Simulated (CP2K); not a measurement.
MoPd under changes of volume

One of the cells (15.434 Å³/atom); the others are scaled copies at fixed shape and fractional positions:

```
Pd Mo
1.0
     2.79390    0.00000    0.00000
    -1.39695    2.41958    0.00000
     0.00000    0.00000    4.56637
Pd Mo
1 1
Cartesian
  0.0000 1.6131 0.0000
  1.3969 0.8065 2.2832
```

The cell comes from a database or a generator and needn't be the stable form of this composition.

* Program: CP2K 2026.2
* Functional: PBEsol
* Potentials or basis: POTENTIAL_UZH Pd GTH-PBE-q18, Mo GTH-PBE-q14; TZVP-MOLOPT-PBE-GTH basis
* Density cutoff: 6803 eV
* k mesh: 11 × 11 × 6
* Occupations: fermi-dirac, width 0.05 eV
* Spin: no spin polarisation

```tsv
volume (Å³/atom)	energy over the lowest point (meV/atom)	pressure (GPa)
14.508	?	?
14.817	0.00	1.2
15.126	2.72	-3.9
15.434	14.68	-8.4
15.743	34.83	-12.4
16.052	62.22	-15.9
16.361	96.04	-19.0
```

**Question.** What does the run at 14.508 Å³/atom give?

**Answer.** Energy over the lowest point 7.68 meV/atom; pressure 7.0 GPa.

Worked out: A Birch-Murnaghan fit of order 3 (a polynomial in V^(-2/3)) to the other rows has its minimum at 14.89 Å³/atom with B0 = V·E''(V) = 254 GPa and B' = 4.9 at fixed shape and positions, which overstates the stiffness. It gives 7.73 meV/atom at 14.508 Å³/atom, against the run's 7.68, and -dE/dV = 7.0 GPa, against 7.0.

Energies are extrapolated to zero smearing.

Caveats: the potentials were made for another functional, which shifts forces and pressure; the basis of atomic orbitals isn't converged, which shifts pressures, moduli and gaps.

Run times: 7 timed runs behind this (PBEsol single point; inputs of 2 atoms) took 2.5 to 2.9 min of wall time each (median 2.6 min), on one thread of Arm Neoverse V2. Launch command: `OMP_NUM_THREADS=1 cp2k.psmp -i mopd_eos.inp -o mopd_eos.out`. The hosts were shared, so the times are rough.
